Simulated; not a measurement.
# BN: one atom moved over a plane and further scans, part 2 of 2

This session takes BN and sets out to map the energy of atom 1 (B) over a plane and compute energies and forces of randomly disturbed cells.

DFT PBE, scalar-relativistic, plane waves, PAW. The steps go on from the part before.

**15. Point rms move = 0.159 Å**

The input, input.yaml:

```yaml
crystal:
  lattice:
    - [3.840087192, -0.0641723491, 0.1247879202]
    - [0.0641723491, -3.7584437693, 0.0330903679]
    - [-0.1247879202, 0.0330903679, -3.5099807461]
  atoms:
    - { symbol: B, position: [-0.0374049449, 0.0167954493, 0.0075166703] }
    - { symbol: B, position: [0.4967243021, 0.4820806692, -0.0165014996] }
    - { symbol: B, position: [0.5081460693, -0.0380791844, 0.5139134881] }
    - { symbol: B, position: [0.0281081241, 0.5010675, 0.500757355] }
    - { symbol: "N", position: [0.7470016651, 0.7999933242, 0.7075648996] }
    - { symbol: "N", position: [0.2723414144, 0.2423794682, 0.7136770808] }
    - { symbol: "N", position: [0.2690534578, 0.7381160603, 0.2828875467] }
    - { symbol: "N", position: [0.716029912, 0.2576467132, 0.290184459] }
basis:
  ecutwfc: 420
kpoints:
  mp_grid: { grid: [6, 6, 6] }
hamiltonian:
  xc: pbe
scf:
  occupations: { method: gaussian, width: 0.05 }
output:
  forces: true
  stress: true
  eigenvalues: true
  write_density: true
  write_potential: true
  elf: true
  volumetric_format: npy
```

Started as:

```bash
$ dft run input.yaml --threads 2 --pin off --max-ram 5120MiB --backend cpu --events-out ev --progress --plain --runs-dir out
```

The program printed, shortened:

```text
[...]
SCF converged after 6 iterations
Free energy (F): -2164.175475 eV
[...]
E sigma→0 (E₀):  -2164.175475 eV
Fermi energy:    12.129827 eV
[...]
--- Forces (eV/Å), atoms counted from 1 ---
  atom   1  B      1.86871230     0.59062562    -0.54394045
  atom   2  B     -0.50195076    -0.53144696    -2.42441772
  atom   3  B     -7.02303555    -7.47339734     5.83723390
  atom   4  B     -1.86482348     0.08249187     0.75281354
  atom   5  N      9.13614451     8.83386426   -10.23888543
  atom   6  N     -2.38058285    -1.27741678    -4.64229536
  atom   7  N     -3.50213028     0.17850873     5.62161896
  atom   8  N      4.26768573    -0.40308218     5.63783277
[...]
--- Stress (GPa, compression-positive) ---
       -5.399797      18.255158     -33.747086
       18.255223      -1.645283      -8.666360
      -33.747051      -8.666305      22.034396
  P = ⅓ Tr σ = 4.9964 GPa (49.964 kbar)
--- Band table (eV; the first three rows and the last of 112) ---
  k-point 0: bands = ["-9.6378", "-5.1645", "-4.3441", "-3.7314", "0.7329", "1.6171", "2.2764", "4.4837", "4.8481", "5.3061", "5.9113", "6.1370", "6.6860", "9.3368", "10.2477", "10.3844", "13.8504", "14.2236", "14.8550", "15.9059", "17.3168", "18.1671", "18.8144", "19.9954"]
[...]
```

It took 8.9 s on 2 threads of Arm Neoverse V1, shared host; peak memory 0.41 GiB.

Density in a lattice plane of the grid's cell (edges 3.84 and 3.51 Å, at 0.242 of the third edge), which holds N.

Values in e/Å³, 10 rows by 12 columns:
```
0.33 0.51 0.86 1.29 1.28 0.88 0.48 0.29 0.21 0.19 0.21 0.25
0.35 0.84 2.00 3.10 3.00 1.66 0.60 0.25 0.13 0.11 0.13 0.19
0.37 1.08 2.72 3.65 3.48 1.89 0.60 0.24 0.13 0.11 0.12 0.18
0.37 0.89 2.04 3.02 2.42 1.18 0.46 0.28 0.26 0.26 0.23 0.23
0.35 0.50 0.77 0.94 0.76 0.49 0.39 0.55 0.83 0.91 0.67 0.43
0.36 0.27 0.27 0.27 0.24 0.27 0.51 1.38 2.65 2.92 1.77 0.77
0.36 0.18 0.12 0.10 0.11 0.23 0.65 2.13 3.59 3.55 2.42 0.94
0.34 0.18 0.11 0.08 0.10 0.23 0.61 1.74 2.95 2.92 1.81 0.79
0.33 0.21 0.16 0.15 0.17 0.25 0.46 0.88 1.27 1.26 0.88 0.55
0.32 0.31 0.33 0.38 0.40 0.39 0.39 0.43 0.45 0.44 0.41 0.36
```
Columns run along the first of these edges and rows up along the second, over one cell in 12 and 10 even steps from the bottom left corner. Atoms in the plane (fractional): N at (0.27, 0.71), N at (0.72, 0.29).

ELF in the same plane.

Values, 10 rows by 12 columns:
```
0.48 0.71 0.78 0.77 0.79 0.74 0.47 0.22 0.17 0.18 0.23 0.29
0.49 0.75 0.72 0.43 0.58 0.79 0.63 0.22 0.07 0.05 0.09 0.19
0.43 0.74 0.61 0.12 0.36 0.75 0.59 0.17 0.05 0.05 0.05 0.12
0.33 0.72 0.79 0.65 0.72 0.73 0.37 0.16 0.23 0.29 0.22 0.15
0.23 0.49 0.75 0.78 0.70 0.40 0.21 0.52 0.76 0.78 0.69 0.42
0.32 0.20 0.29 0.31 0.20 0.16 0.49 0.80 0.75 0.66 0.78 0.68
0.41 0.14 0.07 0.05 0.05 0.20 0.68 0.76 0.34 0.16 0.65 0.72
0.45 0.17 0.06 0.03 0.05 0.22 0.66 0.77 0.54 0.46 0.74 0.72
0.42 0.26 0.18 0.14 0.13 0.19 0.47 0.72 0.75 0.75 0.76 0.66
0.38 0.47 0.53 0.54 0.51 0.38 0.27 0.40 0.50 0.52 0.54 0.45
```
Columns run along the first of these edges and rows up along the second, over one cell in 12 and 10 even steps from the bottom left corner. Atoms in the plane (fractional): N at (0.27, 0.71), N at (0.72, 0.29).

Both are smooth fields of the valence electrons: close to the nuclei they are not physical.

Outside the cores ELF peaks at 0.93 on the N–B line, 0.7 Å from N.

**16. Point rms move = 0.102 Å**

The input, input.yaml:

```yaml
crystal:
  lattice:
    - [3.6246970269, 0.0, 0.0]
    - [0.0, -3.6246970269, 0.0]
    - [0.0, 0.0, -3.6246970269]
  atoms:
    - { symbol: B, position: [0.0050782083, 0.0095420646, 0.0057311715] }
    - { symbol: B, position: [0.4848665718, 0.5059159897, -0.0023418635] }
    - { symbol: B, position: [0.5262689969, 0.0347674743, 0.5245544637] }
    - { symbol: B, position: [-0.0198986652, 0.4927256655, 0.5251044746] }
    - { symbol: "N", position: [0.7564726869, 0.7378484675, 0.7372996967] }
    - { symbol: "N", position: [0.2544337493, 0.2401892092, 0.7465812623] }
    - { symbol: "N", position: [0.2250874882, 0.7434872318, 0.2332053078] }
    - { symbol: "N", position: [0.7676909639, 0.2355238975, 0.229865487] }
basis:
  ecutwfc: 420
kpoints:
  mp_grid: { grid: [6, 6, 6] }
hamiltonian:
  xc: pbe
scf:
  occupations: { method: gaussian, width: 0.05 }
output:
  forces: true
  stress: true
  eigenvalues: true
```

Started as:

```bash
$ dft run input.yaml --threads 2 --pin off --max-ram 5120MiB --backend cpu --events-out ev --progress --plain --runs-dir out
```

The program printed, shortened:

```text
Warning: RAYON_NUM_THREADS=2 ignored (pool sized by the plan → 2); use --threads N
[...]
[... 4 set-up lines as earlier in the session ...]
[...]
Crystal: 8 atoms, lattice volume = 47.623 Å³
Basis set: ecut = 420 eV, 925 PW (Γ), exchange–correlation on 50×50×50 points (8 copies of the dense FFT grid, shifted against one another)
Bands: 24, of which v1, the nominal top of the filled ones, is band 16 counted from 1 (15 counted from 0)
[... 2 set-up lines as earlier in the session ...]
k-points: 112 of 216 (time reversal used)
[...]
SCF converged after 6 iterations
Free energy (F): -2167.532607 eV
[...]
E sigma→0 (E₀):  -2167.532607 eV
Fermi energy:    12.951727 eV
[...]
--- Forces (eV/Å), atoms counted from 1 ---
  atom   1  B      0.93349446     2.88947262     1.08461497
  atom   2  B      0.83041197     0.03345323    -0.40522872
  atom   3  B     -0.94244475     3.95508210     3.39123029
  atom   4  B      3.14468179     0.11003315     4.55120777
  atom   5  N     -2.63173299    -2.41626876    -2.28368910
  atom   6  N     -0.33512696    -1.81136349    -0.73831051
  atom   7  N      2.53531682     0.04909357    -2.23414852
  atom   8  N     -3.53459925    -2.80951279    -3.36569693
[...]
--- Stress (GPa, compression-positive) ---
        8.428584       1.434561       0.168655
        1.434614       8.891512       6.589390
        0.168717       6.589402       7.383216
  P = ⅓ Tr σ = 8.2344 GPa (82.344 kbar)
--- Band table (eV; the first three rows and the last of 112) ---
[... band rows left out ...]
[...]
```

It took 6.4 s on 2 threads of Arm Neoverse V1, shared host; peak memory 0.4 GiB.

**17. All points together**

The scan, with free energies counted from the undisturbed cell:

| rms move (Å) | ΔE (meV/atom) | largest force (eV/Å) | shortest distance (Å) | pressure (GPa) | gap on the mesh (eV) |
| --- | --- | --- | --- | --- | --- |
| 0.000 | 0.0 | 0.00 | 1.57 | 0.0 | 4.46 |
| 0.045 | 72.0 | 2.88 | 1.51 | -12.8 | 3.53 |
| 0.045 | 68.4 | 2.42 | 1.49 | 11.2 | 3.58 |
| 0.102 | 196.3 | 5.63 | 1.43 | 8.2 | 1.88 |
| 0.159 | 615.9 | 16.32 | 1.25 | 5.0 | 3.44 |
| 0.193 | 654.9 | 12.30 | 1.28 | 29.1 | 1.80 |

**18. Results**

This closing draws on all 2 parts.

| quantity | value |
| --- | --- |
| highest point (one atom moved over a plane) | 4.833 eV/cell at (p, q) = (-0.450, -0.450) |
| lowest point away from the origin (one atom moved over a plane) | 0.566 eV/cell at (-0.225, 0.000) |
| costliest cell (rattled cells) | 654.9 meV/atom at an rms move of 0.193 Å |

What this shows: One atom moved over a plane: no computed point lies below the origin. Read as harmonic, the points at ±0.225 Å give force constants of 22.37 eV/Å² along p and 22.37 eV/Å² along q, so the site is nearly isotropic in this plane. The gap on the mesh runs from 0.61 to 4.46 eV over the map. Rattled cells: the cost runs from 68.4 to 654.9 meV/atom. Energy over the square of the rms move lies between 17.7 and 36.0 eV/Å² per atom; a harmonic solid under isotropic random moves would keep it roughly constant, while strain and close contacts change it. The gap on the mesh stays between 1.80 and 4.46 eV. Where forces pass 15 eV/Å atoms stand far too close, the PAW spheres overlap strongly and those numbers are rough.
